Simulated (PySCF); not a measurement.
# UM06-L/def2-TZVPP (core potential) run of CaI (SMILES [Ca][I])

Aim: the vertical ionisation energy of CaI at UM06-L/def2-TZVPP (core potential), from 2 runs. The job is set up through a Python script.

Program for the calculation: PySCF 2.14.0.

2 further runs of the same task are left out: 2 set aside as unsound or not needed.

**1. The structure to begin with**

CaI: 2 atoms, total charge 0, spin state doublet. SMILES: `[Ca][I]`. The shape is that of a PBE0-D4/def2-TZVP optimisation.

Bond lengths: Ca1–I2 2.825 Å.

**2. The energy at UM06-L/def2-TZVPP (core potential)**

File job.py:

```python
# CaI
from pyscf import gto, dft

mol = gto.Mole()
mol.atom = '''
Ca     0.000000     0.000000     0.096716
I      0.000000     0.000000     5.434890
'''
mol.ecp = {'I': 'def2-svp'}
mol.max_memory = 1860
mol.charge = 0
mol.basis = 'def2-tzvpp'
mol.unit = 'bohr'
mol.verbose = 4
mol.spin = 1
mol.build()

mf = dft.UKS(mol)
mf.xc = 'm06-l'
mf.conv_tol = 1e-10
mf.grids.level = 5
mf.kernel()
if not mf.converged:
    mf = mf.newton().run(mf.mo_coeff, mf.mo_occ)

e_tot = mf.e_tot
print(f'total energy: {e_tot:.8f} hartree')
```

Started as:

```console
$ OMP_NUM_THREADS=1 python job.py
```

Standard output:

```text
PySCF version 2.14.0

[INPUT] num. atoms = 2
[INPUT] num. electrons = 45
[INPUT] charge = 0
[INPUT] spin (= nelec alpha-beta = 2S) = 1
[INPUT] symmetry False subgroup None
[INPUT] Mole.unit = bohr
[INPUT] Symbol           X                Y                Z      unit          X                Y                Z       unit  Magmom
[INPUT]  1 Ca     0.000000000000   0.000000000000   0.051179903131 AA    0.000000000000   0.000000000000   0.096716000000 Bohr   0.0
[INPUT]  2 I      0.000000000000   0.000000000000   2.876019931857 AA    0.000000000000   0.000000000000   5.434890000000 Bohr   0.0

nuclear repulsion = 93.6649873158874
number of shells = 30
number of NR pGTOs = 168
number of NR cGTOs = 86
basis = def2-tzvpp
ecp = {'I': 'def2-svp'}

******** <class 'pyscf.dft.uks.UKS'> ********
method = UKS
initial guess = minao
damping factor = 0
level_shift factor = 0
DIIS = <class 'pyscf.scf.diis.CDIIS'>
diis_start_cycle = 1
diis_space = 8
diis_damp = 0
SCF conv_tol = 1e-10
SCF conv_tol_grad = None
SCF max_cycles = 50
direct_scf = True
direct_scf_tol = 1e-13
number electrons alpha = 23  beta = 22
XC library pyscf.dft.libxc version 7.0.0
    S. Lehtola, C. Steigemann, M. J.T. Oliveira, and M. A.L. Marques.,  SoftwareX 7, 1–5 (2018)
XC functionals = m06-l
    Y. Zhao and D. G. Truhlar.,  Theor. Chem. Acc. 120, 215 (2008)
radial grids:
    Treutler-Ahlrichs [JCP 102, 346 (1995); DOI:10.1063/1.469408] (M4) radial grids
[... 15 lines left out ...]
[... the frontier-level lines of each cycle are left out ...]
[... 41 lines left out ...]
[... 17 lines left out ...]
[... 17 lines left out ...]
[... 17 lines left out ...]
[... 15 lines left out ...]
[... 15 lines left out ...]
[... 13 lines left out ...]
[... 11 lines left out ...]
[... 15 lines left out ...]
[... 13 lines left out ...]
[... 3 lines left out ...]



cycle= 33 E= -975.490406739087  delta_E= -5.24e-07  |g|= 0.000225  |ddm|= 0.0028




cycle= 34 E= -975.490407086436  delta_E= -3.47e-07  |g|= 0.000129  |ddm|= 0.0045




cycle= 35 E= -975.490407109661  delta_E= -2.32e-08  |g|= 5.91e-05  |ddm|= 0.000522




cycle= 36 E= -975.49040711588  delta_E= -6.22e-09  |g|= 7.6e-06  |ddm|= 0.000388




cycle= 37 E= -975.490407115906  delta_E= -2.57e-11  |g|= 2.83e-06  |ddm|= 4.23e-05




Extra cycle  E= -975.490407115845  delta_E= 6.07e-11  |g|= 7.96e-06  |ddm|= 5.75e-05
converged SCF energy = -975.490407115845  <S^2> = 0.75516746  2S+1 = 2.0051608
total energy: -975.49040712 hartree
```

It took 2.2 min on 1 thread of Arm Neoverse V1, shared host; peak memory 0.45 GiB.

**3. The singlet cation**

File input.py:

```python
from pyscf import gto, dft

mol = gto.M(
    atom='''
Ca     0.000000     0.000000     0.051180
I      0.000000     0.000000     2.876020
''',
    verbose=3,
    basis='def2-tzvpp',
    charge=1,
    ecp={'I': 'def2-svp'},
    max_memory=1860,
    spin=0,
)

mf = dft.RKS(mol, xc='m06-l')
mf.conv_tol = 1e-10
mf.grids.level = 5
mf.kernel()
if not mf.converged:
    mf = mf.newton().run(mf.mo_coeff, mf.mo_occ)

etot = mf.e_tot
print(f'total energy: {etot:.8f} hartree')
```

Started as:

```console
$ OMP_NUM_THREADS=1 python input.py
```

Standard output:

```text
converged SCF energy = -975.293323577411
total energy: -975.29332358 hartree
```

Run time: 19 s. Hardware: 1 thread of Arm Neoverse V1, shared host; peak memory 0.43 GiB.

**4. Outcome**

Level: UM06-L/def2-TZVPP (core potential).

```
                                          quantity          value
                         doublet CaI: total energy  -975.49041 Eh
                        doublet CaI: dipole moment         3.96 D
   doublet CaI: HOMO energy (highest over α and β)       -3.74 eV
                                 doublet CaI: ⟨S²⟩          0.755
                      singlet cation: total energy  -975.29332 Eh
                       singlet cation: HOMO energy      -10.05 eV
                       singlet cation: LUMO energy       -7.00 eV
                     singlet cation: HOMO–LUMO gap        3.05 eV
vertical ionisation energy (to the singlet cation)       5.363 eV
```

**Reading.** Removing an electron at fixed nuclei costs 5.36 eV (124 kcal/mol). 
